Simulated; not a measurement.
# GeN+ (triplet): from Hartree-Fock to the top rungs at distance Ge1–N2 = 6.577 Å, cc-pVDZ

Aim: climb from Hartree-Fock through coupled cluster and multireference methods for GeN+ (triplet) at one geometry and basis, and see what each rung misses.

Program: an electronic-structure code, Gaussian basis. Level of theory: cc-pVDZ, core rule «outside noble gas», up to 15 orbitals frozen. These are calculated values, not measurements.

To be run: UHF; CCSD(T) on ROHF; CCSD(T) on UHF; BCCD(T) on ROHF; CISD as a restricted active space (open shells left free, so some higher excitations enter); CCSDT(Q) on ROHF; CCSDT(Q) on UHF; CCSDTQ on UHF; CASSCF and MRCISD+Q, 4 electrons in 4 orbitals; CASSCF and NEVPT2, 4 electrons in 4 orbitals; CASSCF and MRCISD+Q, 8 electrons in 8 orbitals; CASSCF and NEVPT2, 8 electrons in 8 orbitals; Full CI; Full CI in the symmetry of the determinant.

3 further runs of the same task are left out: 2 for a known fault of the program, 1 that didn't finish. Runs told in other sessions of the task aren't counted.

### Step 1. What is computed

The geometry derives from a PBE0/def2-TZVP stationary point (not a proven minimum). One bond is set to the value named and the two fragments are kept rigid. No spin-orbit coupling is included. The filled d shell of Ge may be among the frozen orbitals whatever the setting's name suggests.

2 atoms, charge 1, spin multiplicity 3.

Atoms are counted from 1 here; the program's logs count them from 0.

No contacts short enough for the rule that draws bonds.

In the tables R marks a restricted open-shell determinant and U an unrestricted one; 'pair' is the active space of 4 electrons in 4 orbitals; 'valence' is the active space of 8 electrons in 8 orbitals; energies count from the table's Hartree-Fock row.

### Step 2. UHF

Contents of in.yaml:

```yaml
crystal:
  periodic: [false, false, false]
  atoms:
    - {symbol: Ge, position_ang: [0.000000, 0.000000, 0.000000]}
    - {symbol: N, position_ang: [0.000000, 0.000000, 6.577000]}
basis:
  gaussian: {orbitals: cc-pVDZ}
total_charge: 1
magnetization: {spin_polarized: true, initial_magnetization: 2}
hamiltonian: {xc: hf}
output: {orbitals: {seedname: orbitals}}
```

The run is started by

```bash
> dft run in.yaml --threads 1 --pin off --events-out ev --progress --plain --max-ram 4096MiB --backend cpu
```

Output:

```text
Functional definition: HF
  name "HF"
  cite "Fock, Z. Phys. 61, 126 (1930) doi:10.1007/BF01340294"
  parent pbe
  exchange = exact_x
  correlation = 0
465 factors; integrals over basis functions are off by at most 2.8e-5 eV
mean field evaluation 1: about -57926.1297 eV, gradient 2.8e1 eV
mean field evaluation 2: about -57926.1821 eV, gradient 2.8e1 eV
mean field evaluation 4: about -57926.9512 eV, gradient 2.4e1 eV
mean field evaluation 8: about -57928.4603 eV, gradient 1.7e1 eV
mean field evaluation 16: about -57944.1824 eV, gradient 1.9e-3 eV
mean field evaluation 32: about -57944.1834 eV, gradient 1.6e-2 eV
mean field evaluation 64: about -57926.1297 eV, gradient 2.8e1 eV
mean field evaluation 96: about -57944.1826 eV, gradient 4.8e-4 eV
mean field evaluation 128: about -57941.6526 eV, gradient 1.2e1 eV
mean field evaluation 160: about -57942.4428 eV, gradient 2.9e0 eV
mean field evaluation 192: about -57940.3681 eV, gradient 6.8e-1 eV
mean field evaluation 224: about -57944.1828 eV, gradient 1.2e-6 eV
mean field -57944.18284656 eV, -2129.4094436332 hartree, gradient 9.2e-6 eV, S^2 3.013338; 4 other end points of the search recorded, 0 dependent functions left out
reference -57944.18284656 eV, -2129.4094436332 hartree; 20, 18 occupied and 21, 23 virtual orbitals, 465 factors
Total energy: -57944.18284656 eV, -2129.4094436332 hartree
```

Run time: 2.3 s. Hardware: 1 thread of AMD EPYC 7R13, shared host.

From the report: ⟨S²⟩ of the determinant 3.013 (pure triplet: 2.00). The determinant of HF (⟨S²⟩ 3.01) is far from a pure spin state, so its energy mixes those of several spin states; that is harmless only where they are near-degenerate.

### Step 3. CCSD(T) on ROHF

Contents of in.yaml:

```yaml
crystal:
  periodic: [false, false, false]
  atoms:
    - {symbol: Ge, position_ang: [0.000000, 0.000000, 0.000000]}
    - {symbol: N, position_ang: [0.000000, 0.000000, 6.577000]}
basis:
  gaussian: {orbitals: cc-pVDZ}
total_charge: 1
magnetization: {spin_polarized: false, initial_magnetization: 2}
correlation: {method: ccsd_t, electrons: outside_noble_gas}
output: {forces: true}
```

Same command.

Output, cut to the lines that bear on the results:

```text
Functional definition: HF
  name "HF"
  cite "Fock, Z. Phys. 61, 126 (1930) doi:10.1007/BF01340294"
  parent pbe
[...]
465 factors; integrals over basis functions are off by at most 2.8e-5 eV
[...]
mean field -57940.22234243 eV, -2129.2638977911 hartree, gradient 7.0e-11 eV, S^2 2.000000; 34 other end points of the search recorded, 0 dependent functions left out
[...]
determinant -57940.22234243 eV, -2129.2638977911 hartree, with singles and doubles -57944.74098054 eV, -2129.4299546788 hartree
determinant -57940.22189720 eV, -2129.2638814292 hartree, with singles and doubles -57944.74070542 eV, -2129.4299445682 hartree
determinant -57940.21753166 eV, -2129.2637209984 hartree, with singles and doubles -57944.74557506 eV, -2129.4301235242 hartree
determinant -57940.19801371 eV, -2129.2630037271 hartree, with singles and doubles -57944.73390516 eV, -2129.4296946633 hartree
[...]
unrestricted determinant -57944.18284656 eV, -2129.4094436332 hartree, S^2 3.0133
15 core orbitals not correlated: weight in the atoms' cores, before any rotation towards them, 1.000 or more for the frozen orbitals, at most 0.000 for the correlated occupied ones
reference -57937.75338427 eV, -2129.1731652522 hartree; 5, 3 occupied and 21, 23 virtual orbitals, 465 factors
second order -8.82946323 eV of doubles, -0.26257680 eV of singles
cycle   1  -10.05544646 eV  change   -1.8e-6 eV  update   1.4e-6
[...]
cycle  14  -10.05544885 eV  change    2.4e-9 eV  update   2.4e-9
perturbative correction -0.10243288 eV, -0.0037643389 hartree
WARN: these amplitudes may be one of several solutions (largest doubles amplitude 0.15, level shift 12.68 eV)
[...]
Total energy: -57947.91126600 eV, -2129.5464605206 hartree
Atom 0 at     0.000000     0.000000     0.000000 Å, force    -0.000000    -0.000000    -0.001226 eV/Å
Atom 1 at     0.000000     0.000000     6.577000 Å, force     0.000000     0.000000     0.001226 eV/Å
Dipole moment:    -0.000000    -0.000000    -1.280595 e Å
```

Wall time 23 s (1 thread of AMD EPYC 7R13, shared host).

From the report: correlation -10.1579 eV; T1 0.407; largest double amplitude 0.15. The report flags that the cluster equations may have other roots.

### Step 4. CCSD(T) on UHF

Changes to in.yaml since step 3:

```diff
@@ -8,3 +8,3 @@
 total_charge: 1
-magnetization: {spin_polarized: false, initial_magnetization: 2}
+magnetization: {spin_polarized: true, initial_magnetization: 2}
 correlation: {method: ccsd_t, electrons: outside_noble_gas}
```

Launched as before.

Output, cut to the lines that bear on the results:

```text
Functional definition: HF
  name "HF"
  cite "Fock, Z. Phys. 61, 126 (1930) doi:10.1007/BF01340294"
  parent pbe
[...]
465 factors; integrals over basis functions are off by at most 2.8e-5 eV
[...]
mean field -57944.18284656 eV, -2129.4094436332 hartree, gradient 5.4e-11 eV, S^2 3.013338; 20 other end points of the search recorded, 0 dependent functions left out
determinant -57944.18284656 eV, -2129.4094436332 hartree, with singles and doubles -57947.81730840 eV, -2129.5430076423 hartree
determinant -57944.18239191 eV, -2129.4094269253 hartree, with singles and doubles -57947.81693840 eV, -2129.5429940452 hartree
determinant -57942.51930553 eV, -2129.3483096280 hartree, with singles and doubles -57946.80166099 eV, -2129.5056832887 hartree
determinant -57942.51884327 eV, -2129.3482926401 hartree, with singles and doubles -57946.80084032 eV, -2129.5056531296 hartree
[...]
determinant -57944.18239191 eV, -2129.4094269253 hartree, with singles and doubles -57947.81708192 eV, -2129.5429993194 hartree
15 core orbitals not correlated: weight in the atoms' cores, before any rotation towards them, 1.000 or more for the frozen orbitals, at most 0.000 for the correlated occupied ones
reference -57944.18284656 eV, -2129.4094436332 hartree; 5, 3 occupied and 21, 23 virtual orbitals, 465 factors
second order -2.77710537 eV of doubles, -0.00000000 eV of singles
cycle   1  -3.63460054 eV  change    3.3e-6 eV  update   1.6e-6
[...]
cycle   4  -3.63459908 eV  change   4.4e-10 eV  update  7.3e-10
perturbative correction -0.02931306 eV, -0.0010772350 hartree
[...]
Total energy: -57947.84675870 eV, -2129.5440899208 hartree
Atom 0 at     0.000000     0.000000     0.000000 Å, force    -0.000000    -0.000000     0.001694 eV/Å
Atom 1 at     0.000000     0.000000     6.577000 Å, force    -0.000000     0.000000    -0.001694 eV/Å
Dipole moment:     0.000000    -0.000000    -1.166740 e Å
```

Wall time 11 s (1 thread of AMD EPYC 7R13, shared host).

From the report: ⟨S²⟩ of the determinant 3.013 (pure triplet: 2.00); correlation -3.6639 eV; T1 0.006; largest double amplitude 0.10. The determinant of CCSD(T) (⟨S²⟩ 3.01) is far from a pure spin state, so its energy mixes those of several spin states; high orders of coupled cluster remove much of that, low ones don't.

### Step 5. BCCD(T) on ROHF

Contents of in.yaml:

```yaml
crystal:
  periodic: [false, false, false]
  atoms:
    - {symbol: Ge, position_ang: [0.000000, 0.000000, 0.000000]}
    - {symbol: N, position_ang: [0.000000, 0.000000, 6.577000]}
basis:
  gaussian: {orbitals: cc-pVDZ}
total_charge: 1
magnetization: {spin_polarized: false, initial_magnetization: 2}
correlation: {method: bccd_t, electrons: outside_noble_gas}
```

The command is unchanged.

Output, cut to the lines that bear on the results:

```text
Functional definition: HF
  name "HF"
  cite "Fock, Z. Phys. 61, 126 (1930) doi:10.1007/BF01340294"
  parent pbe
[...]
465 factors; integrals over basis functions are off by at most 2.8e-5 eV
[...]
mean field -57940.22234243 eV, -2129.2638977911 hartree, gradient 7.0e-11 eV, S^2 2.000000; 34 other end points of the search recorded, 0 dependent functions left out
[...]
determinant -57940.22234243 eV, -2129.2638977911 hartree, with singles and doubles -57944.74098054 eV, -2129.4299546788 hartree
determinant -57940.22189720 eV, -2129.2638814292 hartree, with singles and doubles -57944.74070542 eV, -2129.4299445682 hartree
determinant -57940.21753166 eV, -2129.2637209984 hartree, with singles and doubles -57944.74557506 eV, -2129.4301235242 hartree
determinant -57940.19801371 eV, -2129.2630037271 hartree, with singles and doubles -57944.73390516 eV, -2129.4296946633 hartree
[...]
determinant -57936.79092270 eV, -2129.1377954420 hartree, with singles and doubles -57945.54439323 eV, -2129.4594795506 hartree
determinant -57936.79092270 eV, -2129.1377954420 hartree, with singles and doubles -57947.80783879 eV, -2129.5426596405 hartree
unrestricted determinant -57944.18284656 eV, -2129.4094436332 hartree, S^2 3.0133
15 core orbitals not correlated: weight in the atoms' cores, before any rotation towards them, 1.000 or more for the frozen orbitals, at most 0.000 for the correlated occupied ones
reference -57937.75338427 eV, -2129.1731652522 hartree; 5, 3 occupied and 21, 23 virtual orbitals, 465 factors
second order -8.82946323 eV of doubles, -0.26257680 eV of singles
cycle   1  -10.97456143 eV  change   -9.2e-1 eV  update   1.2e-1
[...]
cycle  17  -10.05588221 eV  change    1.8e-6 eV  update   1.5e-6
perturbative correction -0.03027792 eV, -0.0011126929 hartree
WARN: these amplitudes may be one of several solutions (largest doubles amplitude 0.10, level shift 12.68 eV)
Total energy: -57947.83954439 eV, -2129.5438248000 hartree
```

It took 22 s on 1 thread of AMD EPYC 7R13, shared host.

From the report: correlation -10.0862 eV; largest double amplitude 0.10. The report flags that the cluster equations may have other roots.

### Step 6. CISD as a restricted active space (open shells left free, so some higher excitations enter)

Changes to in.yaml since step 5:

```diff
@@ -9,2 +9,2 @@
 magnetization: {spin_polarized: false, initial_magnetization: 2}
-correlation: {method: bccd_t, electrons: outside_noble_gas}
+correlation: {active_space: {ras: {orbitals: [3, 2, 21], electrons: 8, max_holes: 2, max_particles: 2}, fixed_orbitals: true}}
```

Same command.

Output, cut to the lines that bear on the results:

```text
Functional definition: HF
  name "HF"
  cite "Fock, Z. Phys. 61, 126 (1930) doi:10.1007/BF01340294"
  parent pbe
[...]
465 factors; integrals over basis functions are off by at most 2.8e-5 eV
[...]
mean field -57940.22234243 eV, -2129.2638977911 hartree, gradient 6.9e-7 eV, S^2 2.000000; 29 other end points of the search recorded, 0 dependent functions left out
reference -57940.22234243 eV, -2129.2638977911 hartree; 20, 18 occupied and 21, 23 virtual orbitals, 465 factors
state -57945.60195147 eV, -2129.4615947770 hartree
Total energy: -57945.60195147 eV, -2129.4615947770 hartree
```

It took 6.5 s on 1 thread of AMD EPYC 7R13, shared host.

From the report: 9,408 determinants.

### Step 7. CCSDT(Q) on ROHF

Changes to in.yaml since step 6:

```diff
@@ -9,2 +9,2 @@
 magnetization: {spin_polarized: false, initial_magnetization: 2}
-correlation: {active_space: {ras: {orbitals: [3, 2, 21], electrons: 8, max_holes: 2, max_particles: 2}, fixed_orbitals: true}}
+correlation: {method: ccsdt_q, electrons: outside_noble_gas}
```

Launched as before.

Output, cut to the lines that bear on the results:

```text
Functional definition: HF
  name "HF"
  cite "Fock, Z. Phys. 61, 126 (1930) doi:10.1007/BF01340294"
  parent pbe
[...]
700 factors; integrals over basis functions are off by at most 3.5e-8 eV
[...]
mean field -57940.22234264 eV, -2129.2638977989 hartree, gradient 2.5e-6 eV, S^2 2.000000; 33 other end points of the search recorded, 0 dependent functions left out
[...]
determinant -57940.22234264 eV, -2129.2638977989 hartree, with singles and doubles -57944.74095223 eV, -2129.4299536385 hartree
determinant -57940.22189741 eV, -2129.2638814370 hartree, with singles and doubles -57944.74067439 eV, -2129.4299434280 hartree
determinant -57940.21753201 eV, -2129.2637210112 hartree, with singles and doubles -57944.74557766 eV, -2129.4301236197 hartree
determinant -57940.19801392 eV, -2129.2630037347 hartree, with singles and doubles -57944.73390781 eV, -2129.4296947606 hartree
[...]
determinant -57936.79092179 eV, -2129.1377954083 hartree, with singles and doubles -57945.54439131 eV, -2129.4594794801 hartree
determinant -57936.79092179 eV, -2129.1377954083 hartree, with singles and doubles -57947.80783981 eV, -2129.5426596782 hartree
unrestricted determinant -57944.18284772 eV, -2129.4094436759 hartree, S^2 3.0133
15 core orbitals not correlated: weight in the atoms' cores, before any rotation towards them, 1.000 or more for the frozen orbitals, at most 0.000 for the correlated occupied ones
reference -57937.75338496 eV, -2129.1731652777 hartree; 5, 3 occupied and 21, 23 virtual orbitals, 700 factors
second order -8.82946439 eV of doubles, -0.26257698 eV of singles
cycle   1  -10.05544214 eV  change   -3.4e-6 eV  update   2.1e-2
[...]
cycle  20  -10.09546105 eV  change    5.0e-9 eV  update   1.5e-7
perturbative correction -0.00496586 eV, -0.0001824920 hartree
WARN: the results are in doubt because among natural orbitals the method converges to other amplitudes
Total energy: -57947.85381187 eV, -2129.5443491203 hartree
In doubt: among natural orbitals the method converges to other amplitudes
```

It took 41 s on 1 thread of AMD EPYC 7R13, shared host; peak memory 0.31 GiB.

From the report: correlation -10.1004 eV; T1 0.407; largest double amplitude 0.15. The program marks this result as in doubt; its last lines say why.

### Step 8. CCSDT(Q) on UHF

Changes to in.yaml since step 7:

```diff
@@ -8,3 +8,3 @@
 total_charge: 1
-magnetization: {spin_polarized: false, initial_magnetization: 2}
+magnetization: {spin_polarized: true, initial_magnetization: 2}
 correlation: {method: ccsdt_q, electrons: outside_noble_gas}
```

The command is unchanged.

Output, cut to the lines that bear on the results:

```text
Functional definition: HF
  name "HF"
  cite "Fock, Z. Phys. 61, 126 (1930) doi:10.1007/BF01340294"
  parent pbe
[...]
700 factors; integrals over basis functions are off by at most 3.5e-8 eV
[...]
mean field -57944.18284772 eV, -2129.4094436759 hartree, gradient 1.6e-10 eV, S^2 3.013338; 16 other end points of the search recorded, 0 dependent functions left out
determinant -57944.18284772 eV, -2129.4094436759 hartree, with singles and doubles -57947.81730639 eV, -2129.5430075685 hartree
determinant -57944.18239307 eV, -2129.4094269680 hartree, with singles and doubles -57947.81693661 eV, -2129.5429939795 hartree
determinant -57942.51930621 eV, -2129.3483096530 hartree, with singles and doubles -57946.80165562 eV, -2129.5056830911 hartree
determinant -57942.51884397 eV, -2129.3482926661 hartree, with singles and doubles -57946.80085162 eV, -2129.5056535447 hartree
[...]
determinant -57942.51821590 eV, -2129.3482695848 hartree, with singles and doubles -57946.80018965 eV, -2129.5056292177 hartree
determinant -57944.18284772 eV, -2129.4094436759 hartree, with singles and doubles -57947.81744867 eV, -2129.5430127974 hartree
determinant -57944.18239307 eV, -2129.4094269680 hartree, with singles and doubles -57947.81708030 eV, -2129.5429992598 hartree
15 core orbitals not correlated: weight in the atoms' cores, before any rotation towards them, 1.000 or more for the frozen orbitals, at most 0.000 for the correlated occupied ones
reference -57944.18284772 eV, -2129.4094436759 hartree; 5, 3 occupied and 21, 23 virtual orbitals, 700 factors
second order -2.77710458 eV of doubles, -0.00000000 eV of singles
cycle   1  -3.39176932 eV  change   -6.1e-1 eV  update   6.0e-2
[...]
cycle  11  -3.67289236 eV  change    3.2e-7 eV  update   3.1e-7
perturbative correction -0.00088340 eV, -0.0000324645 hartree
Total energy: -57947.85662349 eV, -2129.5444524451 hartree
```

Run time: 16 s. Hardware: 1 thread of AMD EPYC 7R13, shared host.

From the report: ⟨S²⟩ of the determinant 3.013 (pure triplet: 2.00); correlation -3.6738 eV; T1 0.006; largest double amplitude 0.10. The determinant of CCSDT(Q) (⟨S²⟩ 3.01) is far from a pure spin state, so its energy mixes those of several spin states; high orders of coupled cluster remove much of that, low ones don't.

### Step 9. CCSDTQ on UHF

Changes to in.yaml since step 8:

```diff
@@ -9,2 +9,2 @@
 magnetization: {spin_polarized: true, initial_magnetization: 2}
-correlation: {method: ccsdt_q, electrons: outside_noble_gas}
+correlation: {method: ccsdtq, electrons: outside_noble_gas}
```

The run is started by

```bash
> dft run in.yaml --threads 2 --pin off --events-out ev --progress --plain --max-ram 24576MiB --backend cuda --devices 0, --max-vram 18GiB
```

Output, cut to the lines that bear on the results:

```text
Functional definition: HF
  name "HF"
  cite "Fock, Z. Phys. 61, 126 (1930) doi:10.1007/BF01340294"
  parent pbe
[...]
700 factors; integrals over basis functions are off by at most 3.5e-8 eV
[...]
mean field -57944.18284772 eV, -2129.4094436759 hartree, gradient 1.5e-10 eV, S^2 3.013338; 17 other end points of the search recorded, 0 dependent functions left out
determinant -57944.18284772 eV, -2129.4094436759 hartree, with singles and doubles -57947.81730577 eV, -2129.5430075458 hartree
determinant -57944.18239307 eV, -2129.4094269680 hartree, with singles and doubles -57947.81693607 eV, -2129.5429939594 hartree
determinant -57942.51930621 eV, -2129.3483096530 hartree, with singles and doubles -57946.80163717 eV, -2129.5056824132 hartree
determinant -57942.51926216 eV, -2129.3483080341 hartree, with singles and doubles -57946.80155167 eV, -2129.5056792709 hartree
[...]
determinant -57942.51854053 eV, -2129.3482815148 hartree, with singles and doubles -57946.80114191 eV, -2129.5056642126 hartree
determinant -57942.51821590 eV, -2129.3482695848 hartree, with singles and doubles -57946.80017164 eV, -2129.5056285560 hartree
determinant -57944.18284772 eV, -2129.4094436759 hartree, with singles and doubles -57947.81744807 eV, -2129.5430127753 hartree
determinant -57944.18239307 eV, -2129.4094269680 hartree, with singles and doubles -57947.81707979 eV, -2129.5429992410 hartree
15 core orbitals not correlated: weight in the atoms' cores, before any rotation towards them, 1.000 or more for the frozen orbitals, at most 0.000 for the correlated occupied ones
reference -57944.18284772 eV, -2129.4094436759 hartree; 5, 3 occupied and 21, 23 virtual orbitals, 700 factors
second order -2.77710458 eV of doubles, -0.00000000 eV of singles
cycle   1  -3.39176976 eV  change   -6.1e-1 eV  update   6.0e-2
[...]
cycle  11  -3.67402728 eV  change    2.2e-7 eV  update   3.6e-7
Total energy: -57947.85687500 eV, -2129.5444616881 hartree
```

It took 16 s on 1 × H100 (card shared with other runs) with 2 threads of AMD EPYC 7R13, shared host; peak host memory 0.84 GiB.

From the report: ⟨S²⟩ of the determinant 3.013 (pure triplet: 2.00); correlation -3.6740 eV; T1 0.006; largest double amplitude 0.10. The determinant of CCSDTQ (⟨S²⟩ 3.01) is far from a pure spin state, so its energy mixes those of several spin states; high orders of coupled cluster remove much of that, low ones don't.

(Continued in part 2 of 2.)
